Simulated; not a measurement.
# Cs2ScAgBr6: a frozen normal mode, part 2 of 4

This session takes Cs2ScAgBr6 and sets out to trace the energy along mode 22.

DFT PBEsol, scalar-relativistic, plane waves, PAW. Earlier steps stand in the parts before.

## 9. Changed: mp_grid.shift [0.5, 0.5, 0.5]

File input.yaml:

```yaml
crystal:
  lattice:
    - [0.0, 5.4230321776, 5.4230321776]
    - [5.4230321776, 0.0, 5.4230321776]
    - [5.4230321776, 5.4230321776, 0.0]
  atoms:
    - { symbol: Cs, position: [0.75, 0.75, 0.75] }
    - { symbol: Cs, position: [0.25, 0.25, 0.25] }
    - { symbol: Sc, position: [0.0, 0.0, 0.0] }
    - { symbol: Ag, position: [0.5, 0.5, 0.5] }
    - { symbol: Br, position: [0.7503954249, 0.2496045751, 0.2496045751] }
    - { symbol: Br, position: [0.2496045751, 0.2496045751, 0.7503954249] }
    - { symbol: Br, position: [0.2496045751, 0.7503954249, 0.7503954249] }
    - { symbol: Br, position: [0.2288597231, 0.7711402769, 0.2288597231] }
    - { symbol: Br, position: [0.7711402769, 0.2288597231, 0.7711402769] }
    - { symbol: Br, position: [0.7503954249, 0.7503954249, 0.2496045751] }
basis:
  ecutwfc: 420
kpoints:
  mp_grid: { grid: [4, 4, 4], shift: [0.5, 0.5, 0.5] }
hamiltonian:
  xc: pbesol
scf:
  occupations: { method: gaussian, width: 0.05 }
output:
  forces: true
  eigenvalues: true
  stress: true
```

Run with:

```console
> dft run input.yaml --threads 2 --pin off --max-ram 5120MiB --backend cpu --events-out ev --progress --plain --runs-dir out
```

Log:

```text
Warning: crystal.symmetry: narrowed to the stabiliser of the k-point mesh — unitary ops 16 → 4; excluded 12 operations that carry a point of the 4×4×4 mesh (shift [0.5, 0.5, 0.5]) off the mesh (the run samples exactly the mesh kpoints.mp_grid names, as under crystal.symmetry.detect: false, and its converged state has the mesh's symmetry, not the crystal's; ε∞, the Born charges and the force constants of a linear response (`dielectric:` by the response, `phonons.method: dfpt`) are averaged over those of the crystal's operations that the state keeps within a tolerance, where `mesh_tensors`, `unaveraged_element` or `gamma_mean_max_change_ev_ang2` stands beside them; a row that `dielectric.field_direction` solves alone is averaged likewise, with nothing beside; a Γ-centred mesh of equal divisions is mapped onto itself by every operation and keeps the whole group, as does a half-shifted one under kpoints.further_shifts: images)
Warning: RAYON_NUM_THREADS=2 ignored (pool sized by the plan → 2); use --threads N
Engine: dft, aarch64-unknown-linux-gnu
Pseudopotentials: kind: paw
Pseudopotential: Cs, paw, valence charge 9, recommended cutoff 420 eV (normal), Cs.paw
Pseudopotential: Sc, paw, valence charge 11, recommended cutoff 420 eV (normal), Sc.paw
Pseudopotential: Ag, paw, valence charge 19, recommended cutoff 420 eV (normal), Ag.paw
Pseudopotential: Br, paw, valence charge 7, recommended cutoff 420 eV (normal), Br.paw
Functional definition: PBEsol
  exchange = pbesol_x
  correlation = pbesol_c
Crystal: 10 atoms, lattice volume = 318.975 Å³
Basis set: ecut = 420 eV, 6231 PW (Γ), exchange–correlation on 108×108×108 points (8 copies of the dense FFT grid, shifted against one another)
Bands: 55, of which v1, the nominal top of the filled ones, is band 45 counted from 1 (44 counted from 0)
Symmetry: 4 space group operations
k-points: 20 of 64
Non-local potential: Cs, projectors of the file, l = 0: 3, l = 1: 2, l = 2: 2, l = 3: 2
Non-local potential: Sc, projectors of the file, l = 0: 3, l = 1: 2, l = 2: 3, l = 3: 1
Non-local potential: Ag, projectors of the file, l = 0: 3, l = 1: 2, l = 2: 2, l = 3: 1
Non-local potential: Br, projectors of the file, l = 0: 2, l = 1: 2, l = 2: 2
PAW form: soft (Blöchl's): semilocal exchange-correlation on the pseudo side does not see the compensation charge
PAW frozen core: Cs, regenerated for the run's functional, and the local potential with it (the file was generated under x = pbe(κ = 0.804, μ = 0.2195149727645171), c = pbe(β = 0.06672455060314922))
PAW frozen core: Sc, regenerated for the run's functional, and the local potential with it (the file was generated under x = pbe(κ = 0.804, μ = 0.2195149727645171), c = pbe(β = 0.06672455060314922))
PAW frozen core: Ag, regenerated for the run's functional, and the local potential with it (the file was generated under x = pbe(κ = 0.804, μ = 0.2195149727645171), c = pbe(β = 0.06672455060314922))
PAW frozen core: Br, regenerated for the run's functional, and the local potential with it (the file was generated under x = pbe(κ = 0.804, μ = 0.2195149727645171), c = pbe(β = 0.06672455060314922))
PAW one-centre angular grid: Cs, 194 points (default); XC on 64 Gauss nodes
PAW one-centre angular grid: Sc, 590 points (default); XC on 64 Gauss nodes
PAW one-centre angular grid: Ag, 590 points (default); XC on 64 Gauss nodes
PAW one-centre angular grid: Br, 110 points (default); XC on 64 Gauss nodes
Initial density: superposition of atomic densities (neutral atoms: chi_scale 0, normalization atom), corrected by the library's trained network
Initial wavefunctions: pseudopotential atomic-orbital guess
Functional: x = pbesol(κ = 0.804, μ = 0.12345679012345678), c = pbesol(β = 0.046)
SCF iter   1: F=—  HF=-37239.045272 eV  |F-HF|=—  |Δ(HF+E_count)|=         —  Δρ=3.11e-3  dr2=3.65e-2  ethr=1.77e-3  ⟨swp⟩=10.6  Hψ=5375  notcnv=0  defer=7
preconditioner: auto → Resta (q_TF=auto, 2.210 Å⁻¹)  ε∞=4.5  [insulator: Δε(μ)=2.562 eV  Ē_g=9.341 eV  σ=0.050 eV  W_gap=1.00  n_scr=58 (ndim 8)  ℏωp=17.4 eV  f_vac=0.025  D(μ)=0.00/eV (n_scr^D=0)  ε∞_Penn≈4.5]
SCF iter   2: F=—  HF=-37239.040772 eV  |F-HF|=—  |Δ(HF+E_count)|=   4.50e-3  Δρ=1.35e-3  dr2=7.23e-3  ethr=4.06e-5  ⟨swp⟩=2.0  Hψ=2170  notcnv=0  defer=38
SCF iter   3: F=—  HF=-37239.039963 eV  |F-HF|=—  |Δ(HF+E_count)|=   8.09e-4  Δρ=6.25e-4  dr2=1.47e-3  ethr=8.04e-6  ⟨swp⟩=2.1  Hψ=1890  notcnv=0  defer=18
automatic band count: iteration 3 solves 53 bands in place of 55: the levels show a gap, and the empty bands left out lie too high to hold charge; the band table lists the bands solved (type scf.n_extra_bands for more)
SCF iter   4: F=—  HF=-37239.040086 eV  |F-HF|=—  |Δ(HF+E_count)|=   1.23e-4  Δρ=1.47e-4  dr2=6.70e-5  ethr=1.63e-6  ⟨swp⟩=2.0  Hψ=1455  notcnv=0  defer=18
SCF iter   5: F=—  HF=-37239.040069 eV  |F-HF|=—  |Δ(HF+E_count)|=   1.74e-5  Δρ=6.25e-5  dr2=1.87e-5  ethr=7.44e-8  ⟨swp⟩=2.0  Hψ=1695  notcnv=0  defer=18
SCF iter   6: F=—  HF=-37239.040073 eV  |F-HF|=—  |Δ(HF+E_count)|=   4.34e-6  Δρ=1.58e-5  dr2=7.62e-7  ethr=2.08e-8  ⟨swp⟩=2.0  Hψ=1800  notcnv=0  defer=20
SCF iter   7: F=-37239.040075 eV  HF=-37239.040074 eV  |F-HF|=8.87e-8  |Δ(HF+E_count)|=   1.52e-6  Δρ=4.73e-6  dr2=9.13e-8  ethr=1.11e-10  ⟨swp⟩=12.6  Hψ=5214  notcnv=0
SCF 1 converged in 7 iterations: F = -37239.040075 eV  dr2 = 9.13e-8
SCF converged after 7 iterations
Free energy (F): -37239.040075 eV
Harris-Foulkes:  -37239.040074 eV  (|F-HF|=8.87e-8)
Internal energy: -37239.040075 eV  (E = F + TS)
E sigma→0 (E₀):  -37239.040075 eV
Fermi energy:    5.618128 eV
--- Per-component energies (eV) ---
  E_band       = -800.120281
  E_kinetic    = 1878.721485
  E_local      = -7220.899012  (includes V_loc(G=0)·N_el)
  E_nonlocal   = 653.688256
  E_hartree    = 2886.847405
  E_xc         = -2204.200933
  E_vxc        = -1241.575532  (∫ρ·V_xc dr)
  E_paw        = -27952.875424  (= ΣΔE_a)
  E_vpaw       = -643.753146  (= ΣTr[D̂ρ^β])
  E_aug_tail   = 0.000294  (compensation charges beyond the density's cutoff)
  E_ewald      = -5281.615851
  E_core_change = 1.293706  (= ΣΔE_core)
  E_smearing   = -0.000000  (= −TS)
  E_closure    = 0.000000  (closes the sum)
  Σ components = -37239.040075   (vs F -37239.040075, Δ=0.00e0)
--- Forces (eV/Å), atoms counted from 1 ---
  atom   1  Cs    -0.00000520    -0.00000488    -0.00000520
  atom   2  Cs     0.00000520     0.00000488     0.00000520
  atom   3  Sc    -0.00000000     0.00000000     0.00000000
  atom   4  Ag     0.00000000     0.00000000     0.00000000
  atom   5  Br    -0.30851568     0.00000525    -0.00004287
  atom   6  Br    -0.00004287     0.00000525    -0.30851568
  atom   7  Br     0.30851568    -0.00000525     0.00004287
  atom   8  Br    -0.00004049     0.88292837    -0.00004049
  atom   9  Br     0.00004049    -0.88292837     0.00004049
  atom  10  Br     0.00004287    -0.00000525     0.30851568
  max |Σ_I F_I| component: 5.55e-17 eV/Å
--- Stress (GPa, compression-positive) ---
       -0.279298      -0.000381      -0.000667
       -0.000381       1.900835      -0.000381
       -0.000667      -0.000381      -0.279298
  P = ⅓ Tr σ = 0.4474 GPa (4.474 kbar)
--- Band table (eV; the first three rows and the last of 20) ---
  k-point 0: bands = ["-85.3723", "-48.9290", "-48.9290", "-48.9217", "-44.7506", "-23.4965", "-23.4636", "-23.4635", "-15.7773", "-15.7658", "-9.8711", "-9.4795", "-9.3687", "-9.3456", "-9.3361", "-9.2532", "-2.7572", "-2.7512", "-2.7341", "-2.6465", "-2.6410", "-2.6250", "-0.3034", "0.6657", "0.8205", "1.2185", "1.2994", "1.3123", "1.3415", "1.3658", "1.3670", "2.3439", "2.3586", "2.5775", "2.9032", "2.9102", "3.0017", "3.1210", "3.2613", "3.2621", "3.5763", "3.6397", "3.6531", "3.6894", "3.9240", "6.9358", "7.0184", "7.0290", "7.5012", "8.5569", "8.9343", "8.9912", "9.2673"]
  k-point 1: bands = ["-85.3723", "-48.9290", "-48.9290", "-48.9217", "-44.7506", "-23.4965", "-23.4636", "-23.4635", "-15.7746", "-15.7676", "-9.8132", "-9.5313", "-9.3838", "-9.3564", "-9.3352", "-9.2659", "-2.7093", "-2.7040", "-2.6448", "-2.6421", "-2.6283", "-2.5868", "-0.0188", "0.6188", "0.8847", "1.0009", "1.2506", "1.3696", "1.4108", "1.4275", "1.5156", "1.9693", "2.1812", "2.3889", "2.7301", "2.8032", "2.9295", "2.9581", "3.0672", "3.1912", "3.3672", "3.4783", "3.5729", "3.7869", "4.1157", "6.9796", "7.0644", "7.0816", "7.8792", "8.2497", "8.9658", "9.5611", "9.8029"]
  k-point 2: bands = ["-85.3723", "-48.9290", "-48.9290", "-48.9217", "-44.7506", "-23.4965", "-23.4636", "-23.4635", "-15.7716", "-15.7700", "-9.7698", "-9.5683", "-9.4015", "-9.3621", "-9.3117", "-9.2905", "-2.6695", "-2.6593", "-2.6517", "-2.6441", "-2.5800", "-2.5669", "0.3161", "0.4292", "0.7489", "1.0129", "1.3544", "1.4240", "1.4287", "1.5435", "1.5999", "1.7967", "1.9821", "2.1439", "2.6105", "2.6883", "2.8719", "2.9778", "3.0219", "3.1582", "3.3088", "3.3349", "3.4158", "3.8800", "4.2366", "7.0005", "7.0694", "7.1193", "7.7506", "8.4228", "9.1391", "10.0012", "10.1844"]
  k-point 19: bands = ["-85.3723", "-48.9290", "-48.9290", "-48.9217", "-44.7506", "-23.4965", "-23.4636", "-23.4635", "-15.7725", "-15.7687", "-9.7429", "-9.5552", "-9.4692", "-9.3511", "-9.3486", "-9.2479", "-2.6599", "-2.6530", "-2.6131", "-2.6037", "-2.5712", "-2.5640", "0.0448", "0.6081", "0.6616", "1.0578", "1.3451", "1.4038", "1.5920", "1.6429", "1.7574", "1.9377", "1.9856", "2.4041", "2.4354", "2.6429", "2.6490", "2.8003", "2.9609", "3.1155", "3.2503", "3.3597", "3.3603", "3.6718", "3.8846", "6.9370", "7.0364", "7.2666", "7.2753", "8.5928", "10.2799", "10.5507", "10.6156"]
```

Run time: 14 s. Hardware: 2 threads of Arm Neoverse V1, shared host; peak memory 0.77 GiB.

| run | ending | energy change | pressure (GPa) | gap (eV) | force (eV/Å) | cycles | time |
| --- | --- | --- | --- | --- | --- | --- | --- |
| step 8 | converged | 0 | 0.4 | 2.55 | 0.88 | 7 | 12 s |
| variant | converged | 0.0 meV/atom | 0.4 | 2.63 | 0.88 | 7 | 14 s |

Changing the k-point mesh moves the energy by 0.0 meV/atom, and the gap on the mesh goes from 2.55 to 2.63 eV. Sampling errors of the energy have no fixed sign. A gap read on a mesh depends on which points the mesh holds, and a coarse mesh shifts the density too.

## 10. x = 0.075 Å

File input.yaml:

```yaml
crystal:
  lattice:
    - [0.0, 5.4230321776, 5.4230321776]
    - [5.4230321776, 0.0, 5.4230321776]
    - [5.4230321776, 5.4230321776, 0.0]
  atoms:
    - { symbol: Cs, position: [0.75, 0.75, 0.75] }
    - { symbol: Cs, position: [0.25, 0.25, 0.25] }
    - { symbol: Sc, position: [0.0, 0.0, 0.0] }
    - { symbol: Ag, position: [0.5, 0.5, 0.5] }
    - { symbol: Br, position: [0.7607678509, 0.2392321491, 0.2392321491] }
    - { symbol: Br, position: [0.2392321491, 0.2392321491, 0.7607678509] }
    - { symbol: Br, position: [0.2392321491, 0.7607678509, 0.7607678509] }
    - { symbol: Br, position: [0.2496045751, 0.7503954249, 0.2496045751] }
    - { symbol: Br, position: [0.7503954249, 0.2496045751, 0.7503954249] }
    - { symbol: Br, position: [0.7607678509, 0.7607678509, 0.2392321491] }
basis:
  ecutwfc: 420
kpoints:
  mp_grid: { grid: [4, 4, 4] }
hamiltonian:
  xc: pbesol
scf:
  occupations: { method: gaussian, width: 0.05 }
output:
  forces: true
  stress: true
  eigenvalues: true
```

Run with:

```console
> dft run input.yaml --threads 2 --pin off --max-ram 5120MiB --backend cpu --events-out ev --progress --plain --runs-dir out
```

Log, cut to the lines that bear on the results:

```text
[...]
SCF converged after 7 iterations
Free energy (F): -37239.169961 eV
[...]
E sigma→0 (E₀):  -37239.169961 eV
Fermi energy:    5.550197 eV
[...]
--- Forces (eV/Å), atoms counted from 1 ---
  atom   1  Cs     0.00000000     0.00000000    -0.00000000
  atom   2  Cs     0.00000000     0.00000000    -0.00000000
  atom   3  Sc    -0.00000000     0.00000000     0.00000000
  atom   4  Ag     0.00000000     0.00000000     0.00000000
  atom   5  Br     0.16491526     0.00000000     0.00000000
  atom   6  Br     0.00000000     0.00000000     0.16491526
  atom   7  Br    -0.16491526     0.00000000     0.00000000
  atom   8  Br    -0.00000000    -0.28228320    -0.00000000
[...]
--- Stress (GPa, compression-positive) ---
        0.379313       0.000000       0.000000
        0.000000      -0.434799       0.000000
        0.000000       0.000000       0.379313
  P = ⅓ Tr σ = 0.1079 GPa (1.079 kbar)
--- Band table (eV; the first three rows and the last of 13) ---
[...]
```

It took 9 s on 2 threads of Arm Neoverse V1, shared host; peak memory 0.72 GiB.

## 11. Changing settings: occupations.method fermi_dirac

Edit input.yaml of step 10 so:

```diff
@@ -23,6 +23,6 @@
 scf:
-  occupations: { method: gaussian, width: 0.05 }
+  occupations: { method: fermi_dirac, width: 0.05 }
 output:
   forces: true
+  eigenvalues: true
   stress: true
-  eigenvalues: true
```

Run with:

```console
> dft run input.yaml --threads 2 --pin off --max-ram 5120MiB --backend cpu --events-out ev --progress --plain --runs-dir out
```

Log:

```text
Warning: RAYON_NUM_THREADS=2 ignored (pool sized by the plan → 2); use --threads N
[... 9 set-up lines as earlier in the session ...]
Crystal: 10 atoms, lattice volume = 318.975 Å³
Basis set: ecut = 420 eV, 6231 PW (Γ), exchange–correlation on 108×108×108 points (8 copies of the dense FFT grid, shifted against one another)
Bands: 55, of which v1, the nominal top of the filled ones, is band 45 counted from 1 (44 counted from 0)
Symmetry: 16 space group operations
Space group: I4/mmm (ITA 139), of the structure as read, at distance tolerance 6.8e-5 Å
k-points: 13 of 64
[... 16 set-up lines as earlier in the session ...]
SCF iter   1: F=—  HF=-37239.176304 eV  |F-HF|=—  |Δ(HF+E_count)|=         —  Δρ=3.15e-3  dr2=3.78e-2  ethr=1.77e-3  ⟨swp⟩=10.8  Hψ=3506  notcnv=0  defer=3
preconditioner: auto → Resta (q_TF=auto, 2.210 Å⁻¹)  ε∞=4.5  [insulator: Δε(μ)=2.564 eV  Ē_g=9.320 eV  σ=0.050 eV  W_gap=1.00  n_scr=58 (ndim 8)  ℏωp=17.4 eV  f_vac=0.025  D(μ)=0.00/eV (n_scr^D=0)  ε∞_Penn≈4.5]
SCF iter   2: F=—  HF=-37239.170752 eV  |F-HF|=—  |Δ(HF+E_count)|=   5.55e-3  Δρ=1.36e-3  dr2=7.48e-3  ethr=4.19e-5  ⟨swp⟩=2.0  Hψ=1427  notcnv=0  defer=24
SCF iter   3: F=—  HF=-37239.169882 eV  |F-HF|=—  |Δ(HF+E_count)|=   8.70e-4  Δρ=6.32e-4  dr2=1.53e-3  ethr=8.31e-6  ⟨swp⟩=2.0  Hψ=1250  notcnv=0  defer=15
automatic band count: iteration 3 solves 54 bands in place of 55: the levels show a gap, and the empty bands left out lie too high to hold charge; the band table lists the bands solved (type scf.n_extra_bands for more)
SCF iter   4: F=—  HF=-37239.169972 eV  |F-HF|=—  |Δ(HF+E_count)|=   9.06e-5  Δρ=1.48e-4  dr2=6.85e-5  ethr=1.70e-6  ⟨swp⟩=2.0  Hψ=945  notcnv=0  defer=15
SCF iter   5: F=—  HF=-37239.169956 eV  |F-HF|=—  |Δ(HF+E_count)|=   1.68e-5  Δρ=6.16e-5  dr2=1.71e-5  ethr=7.61e-8  ⟨swp⟩=2.0  Hψ=1106  notcnv=0  defer=15
SCF iter   6: F=—  HF=-37239.169960 eV  |F-HF|=—  |Δ(HF+E_count)|=   4.36e-6  Δρ=1.57e-5  dr2=6.79e-7  ethr=1.90e-8  ⟨swp⟩=2.0  Hψ=1175  notcnv=0  defer=15
SCF iter   7: F=-37239.169961 eV  HF=-37239.169961 eV  |F-HF|=8.63e-8  |Δ(HF+E_count)|=   1.50e-6  Δρ=4.36e-6  dr2=7.05e-8  ethr=1.11e-10  ⟨swp⟩=12.1  Hψ=3506  notcnv=0
SCF 1 converged in 7 iterations: F = -37239.169961 eV  dr2 = 7.05e-8
SCF converged after 7 iterations
Free energy (F): -37239.169961 eV
Harris-Foulkes:  -37239.169961 eV  (|F-HF|=8.63e-8)
Internal energy: -37239.169961 eV  (E = F + TS)
E sigma→0 (E₀):  -37239.169961 eV
Fermi energy:    5.528801 eV
--- Per-component energies (eV) ---
  E_band       = -800.261271
  E_kinetic    = 1877.846050
  E_local      = -7203.875581  (includes V_loc(G=0)·N_el)
  E_nonlocal   = 653.477486
  E_hartree    = 2878.590922
  E_xc         = -2203.885687
  E_vxc        = -1241.173730  (∫ρ·V_xc dr)
  E_paw        = -27952.836914  (= ΣΔE_a)
  E_vpaw       = -643.719133  (= ΣTr[D̂ρ^β])
  E_aug_tail   = 0.000308  (compensation charges beyond the density's cutoff)
  E_ewald      = -5289.780251
  E_core_change = 1.293706  (= ΣΔE_core)
  E_smearing   = -0.000000  (= −TS)
  E_closure    = 0.000000  (closes the sum)
  Σ components = -37239.169961   (vs F -37239.169961, Δ=0.00e0)
--- Forces (eV/Å), atoms counted from 1 ---
  atom   1  Cs    -0.00000000     0.00000000     0.00000000
  atom   2  Cs     0.00000000     0.00000000     0.00000000
  atom   3  Sc    -0.00000000     0.00000000     0.00000000
  atom   4  Ag     0.00000000     0.00000000     0.00000000
  atom   5  Br     0.16491522    -0.00000000     0.00000000
  atom   6  Br     0.00000000     0.00000000     0.16491522
  atom   7  Br    -0.16491522    -0.00000000     0.00000000
  atom   8  Br     0.00000000    -0.28228333    -0.00000000
  atom   9  Br     0.00000000     0.28228333    -0.00000000
  atom  10  Br     0.00000000     0.00000000    -0.16491522
  max |Σ_I F_I| component: 6.94e-17 eV/Å
--- Stress (GPa, compression-positive) ---
        0.379314       0.000000       0.000000
        0.000000      -0.434798       0.000000
        0.000000       0.000000       0.379314
  P = ⅓ Tr σ = 0.1079 GPa (1.079 kbar)
--- Band table (eV; the first three rows and the last of 13) ---
  k-point 0: bands = ["-85.3760", "-48.9369", "-48.9271", "-48.9271", "-44.8037", "-23.5174", "-23.5173", "-23.5173", "-15.7710", "-15.7585", "-9.8534", "-9.3976", "-9.3976", "-9.3544", "-9.3235", "-9.2870", "-2.7602", "-2.7545", "-2.7545", "-2.6407", "-2.6351", "-2.6351", "-0.3707", "0.7079", "0.8118", "1.2705", "1.3131", "1.3131", "1.3388", "1.3388", "1.3677", "2.4394", "2.5255", "2.5255", "2.9233", "2.9459", "2.9459", "3.3767", "3.3966", "3.4147", "3.4147", "3.6314", "3.6968", "3.7063", "3.7063", "6.9301", "6.9301", "6.9607", "7.3039", "8.7624", "8.8295", "8.9932", "9.1618", "9.1737"]
  k-point 1: bands = ["-85.3760", "-48.9369", "-48.9271", "-48.9271", "-44.8037", "-23.5174", "-23.5173", "-23.5173", "-15.7688", "-15.7600", "-9.8045", "-9.4605", "-9.3882", "-9.3540", "-9.3356", "-9.2990", "-2.7220", "-2.7182", "-2.6703", "-2.6361", "-2.6323", "-2.5910", "-0.1196", "0.6987", "0.8291", "1.0284", "1.3256", "1.3675", "1.3824", "1.4132", "1.4366", "2.2269", "2.2984", "2.3153", "2.9369", "2.9464", "2.9631", "2.9711", "3.0394", "3.0569", "3.4914", "3.4956", "3.5836", "3.8521", "4.0156", "6.9399", "6.9868", "7.0117", "7.9374", "8.3969", "8.5547", "9.2851", "9.5891", "9.6016"]
  k-point 2: bands = ["-85.3760", "-48.9369", "-48.9271", "-48.9271", "-44.8037", "-23.5174", "-23.5173", "-23.5173", "-15.7640", "-15.7640", "-9.7192", "-9.5669", "-9.3668", "-9.3597", "-9.3339", "-9.3232", "-2.6613", "-2.6588", "-2.6569", "-2.6521", "-2.5638", "-2.5598", "0.4036", "0.4915", "0.7337", "0.8456", "1.4456", "1.4505", "1.5093", "1.5195", "1.5923", "1.7313", "1.9803", "2.0370", "2.7211", "2.7878", "2.8055", "2.9785", "3.0293", "3.2278", "3.2733", "3.2746", "3.3787", "4.0522", "4.2315", "6.9388", "7.0262", "7.0491", "8.1007", "8.3103", "8.6588", "9.8824", "10.0648", "10.3819"]
  k-point 12: bands = ["-85.3760", "-48.9369", "-48.9271", "-48.9271", "-44.8037", "-23.5174", "-23.5173", "-23.5173", "-15.7657", "-15.7617", "-9.7382", "-9.4458", "-9.4110", "-9.4110", "-9.3607", "-9.3182", "-2.6447", "-2.6447", "-2.5927", "-2.5927", "-2.5728", "-2.5593", "0.0583", "0.4641", "0.8066", "1.0340", "1.4138", "1.4138", "1.5837", "1.5837", "1.7384", "2.1942", "2.1942", "2.2126", "2.3373", "2.6768", "2.7433", "2.7433", "3.1238", "3.1238", "3.2164", "3.3646", "3.3646", "3.3948", "3.6740", "6.8675", "6.9292", "7.2117", "7.2117", "8.9929", "10.2596", "10.4864", "10.6418", "10.7733"]
```

Run time: 9 s. Hardware: 2 threads of Arm Neoverse V1, shared host; peak memory 0.72 GiB.

| run | ending | energy change | pressure (GPa) | gap (eV) | force (eV/Å) | cycles | time |
| --- | --- | --- | --- | --- | --- | --- | --- |
| step 10 | converged | 0 | 0.1 | 2.64 | 0.28 | 7 | 9 s |
| variant | converged | 0.0 meV/atom (σ→0) | 0.1 | 2.64 | 0.28 | 7 | 9 s |

The changed input (smearing) leaves the energy the same to the digits printed.

(Continued in part 3 of 4.)
